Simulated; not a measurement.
# Ba2YReO6 (Fm-3m): equation of state with a fit in Python

The task is an equation of state with a fit, for Ba2YReO6 (Fm-3m).

All numbers are computed with an electronic-structure code through its Python package. Level of theory: DFT LDA, plane waves, PAW.

## (1) The system

The structure is cubic, space group Fm-3m (No. 225). Conventional cell: a = 8.274 Å, b = 8.274 Å, c = 8.274 Å, α = 90.00°, β = 90.00°, γ = 90.00°. Around Ba (site symmetry -43m) lie 12 O at 2.93 Å. Around Y (site symmetry m-3m) lie 6 O at 2.07 Å. Around Re (site symmetry m-3m) lie 6 O at 2.07 Å. O (site symmetry 4mm) is surrounded by 1 Y at 2.07 Å and 1 Re at 2.07 Å and 4 Ba at 2.93 Å.

The script holds or builds the structure itself.

## (2) Script

run_eos.py reads:

```python
'''Energy against volume for Ba2YReO6, with a fit.'''

import warnings

import dft as az
from ase.eos import EquationOfState
from ase.units import GPa
import numpy as np

VECTORS = np.array([
    [0.0, 4.137, 4.137],
    [4.137, 0.0, 4.137],
    [4.137, 4.137, 0.0],
])
SITES = [
    ('Ba', (0.25, 0.25, 0.25)),
    ('Ba', (0.75, 0.75, 0.75)),
    ('Y', (0.5, 0.5, 0.5)),
    ('Re', (0.0, 0.0, 0.0)),
    ('O', (0.75, 0.25, 0.25)),
    ('O', (0.25, 0.75, 0.25)),
    ('O', (0.25, 0.75, 0.75)),
    ('O', (0.75, 0.25, 0.75)),
    ('O', (0.25, 0.25, 0.75)),
    ('O', (0.75, 0.75, 0.25)),
]


def make_crystal(cell):
    crystal = az.Crystal(lattice=az.Lattice.of(cell))
    for symbol, position in SITES:
        crystal = crystal.atom(symbol, position)
    return crystal


def main() -> None:
    warnings.simplefilter('ignore', az.DeckWarning)

    # uniform scaling of the cell
    volumes, energies, pressures = [], [], []
    for scale in np.linspace(0.92, 1.08, 7):
        cell = VECTORS * scale ** (1 / 3)
        calc = (
            make_crystal(cell).calculation()
            .functional('lda')
            .pseudopotentials('paw')
            .occupations('cold', width=0.15)
            .scf(tolerance=1e-10)
            .basis(500)
            .kpoints(6, 6, 6)
            .stress()
        )
        summary = calc.run(threads=1, pin='off').report
        volumes.append(abs(np.linalg.det(cell)) / len(SITES))
        energies.append(summary['free_energy_ev'] / len(SITES))
        pressures.append(np.trace(summary['stress_gpa']) / 3)
        print(f'V = {volumes[-1]:8.4f} A^3/atom  F = {energies[-1]:.5f} eV/atom  P = {pressures[-1]:8.3f} GPa')

    eos = EquationOfState(volumes, energies, eos='sj')
    v0, e0, bulk = eos.fit()
    print(f'V0 = {v0:.4f} A^3/atom, E0 = {e0:.5f} eV/atom, B = {bulk / GPa:.1f} GPa')


if __name__ == '__main__':
    main()
```

## (3) What the engine is handed

The engine receives this input (first run):

```yaml
crystal:
  lattice:
    - [0.0, 4.023599974067407, 4.023599974067407]
    - [4.023599974067407, 0.0, 4.023599974067407]
    - [4.023599974067407, 4.023599974067407, 0.0]
  atoms:
    - { symbol: Ba, position: [0.25, 0.25, 0.25] }
    - { symbol: Ba, position: [0.75, 0.75, 0.75] }
    - { symbol: "Y", position: [0.5, 0.5, 0.5] }
    - { symbol: Re, position: [0.0, 0.0, 0.0] }
    - { symbol: O, position: [0.75, 0.25, 0.25] }
    - { symbol: O, position: [0.25, 0.75, 0.25] }
    - { symbol: O, position: [0.25, 0.75, 0.75] }
    - { symbol: O, position: [0.75, 0.25, 0.75] }
    - { symbol: O, position: [0.25, 0.25, 0.75] }
    - { symbol: O, position: [0.75, 0.75, 0.25] }
basis:
  ecutwfc: 500.0
kpoints:
  mp_grid:
    grid: [6, 6, 6]
hamiltonian:
  xc: lda
  pseudopotentials:
    kind: paw
scf:
  convergence:
    dr2_threshold: 1.0e-10
  occupations:
    method: cold
    width: 0.15
output:
  stress: true
```

## (4) Running it

Started as:

```
python run_eos.py
```

The program printed:

```text
V =  13.0279 A^3/atom  F = -2925.46763 eV/atom  P =   13.148 GPa
V =  13.4055 A^3/atom  F = -2925.49110 eV/atom  P =    6.924 GPa
V =  13.7831 A^3/atom  F = -2925.50095 eV/atom  P =    1.569 GPa
V =  14.1608 A^3/atom  F = -2925.49908 eV/atom  P =   -3.039 GPa
V =  14.5384 A^3/atom  F = -2925.48713 eV/atom  P =   -7.002 GPa
V =  14.9160 A^3/atom  F = -2925.46651 eV/atom  P =  -10.410 GPa
V =  15.2936 A^3/atom  F = -2925.43844 eV/atom  P =  -13.338 GPa
V0 = 13.9055 A^3/atom, E0 = -2925.50154 eV/atom, B = 174.1 GPa
```

Run time: 37 s. Hardware: 1 thread of Intel Xeon 6975P-C (Granite Rapids), shared host; peak memory 0.6 GiB.

## (5) Inputs of later runs

The engine's inputs for some of the other runs:

Run 4, against run 1:

```diff
@@ -3,3 +3,3 @@
-    - [0.0, 4.023599974067407, 4.023599974067407]
-    - [4.023599974067407, 0.0, 4.023599974067407]
-    - [4.023599974067407, 4.023599974067407, 0.0]
+    - [0.0, 4.137, 4.137]
+    - [4.137, 0.0, 4.137]
+    - [4.137, 4.137, 0.0]
```

Run 5, against run 1:

```diff
@@ -3,3 +3,3 @@
-    - [0.0, 4.023599974067407, 4.023599974067407]
-    - [4.023599974067407, 0.0, 4.023599974067407]
-    - [4.023599974067407, 4.023599974067407, 0.0]
+    - [0.0, 4.173451217397206, 4.173451217397206]
+    - [4.173451217397206, 0.0, 4.173451217397206]
+    - [4.173451217397206, 4.173451217397206, 0.0]
```

Run 6, against run 1:

```diff
@@ -3,3 +3,3 @@
-    - [0.0, 4.023599974067407, 4.023599974067407]
-    - [4.023599974067407, 0.0, 4.023599974067407]
-    - [4.023599974067407, 4.023599974067407, 0.0]
+    - [0.0, 4.209276585287739, 4.209276585287739]
+    - [4.209276585287739, 0.0, 4.209276585287739]
+    - [4.209276585287739, 4.209276585287739, 0.0]
```

## (6) What each run gave

One row for each of the 7 runs:

```tsv
run	volume (Å³/atom)	energy from run 3 (meV/atom)	pressure (GPa)	SCF cycles	CPU time (s)
1	13.028	33.32	13.15	10	4.8
2	13.406	9.85	6.92	10	4.8
3	13.783	0.00	1.57	10	4.9
4	14.161	1.87	-3.04	10	5
5	14.538	13.82	-7.00	10	5.1
6	14.916	34.44	-10.41	10	5.3
7	15.294	62.51	-13.34	10	5.3
```

Energies are free energies F = E - TS of the smeared occupations. 

## (7) Summary of results

```
                      quantity           value
                 runs compared               7
               range of energy  62.51 meV/atom
lowest point, volume (Å³/atom)          13.783
      equilibrium volume (fit)   13.91 Å³/atom
            bulk modulus (fit)         174 GPa
```

**Reading.** A third-order Birch-Murnaghan fit through the 7 points (the script's own form differs a little) has its minimum at 13.91 Å³ an atom, 1.8 % below the typed cell, with a bulk modulus of 174 GPa and dB/dP = 4.5. From that minimum the energy rises by 33.9 meV an atom on the compressed side and 63.1 meV on the expanded side. What to keep in mind:
- No spin polarisation was allowed.
- Shape and fractional positions are held along the curve, so the bulk modulus is an upper value where they are free to relax.
- The mesh is modest for a metal, so energies can be off by several to tens of meV an atom and pressures by half a GPa or more; differences at equal mesh fare better.
- Pressure is positive in compression.
- Spin-orbit coupling, which matters for elements this heavy, is left out.
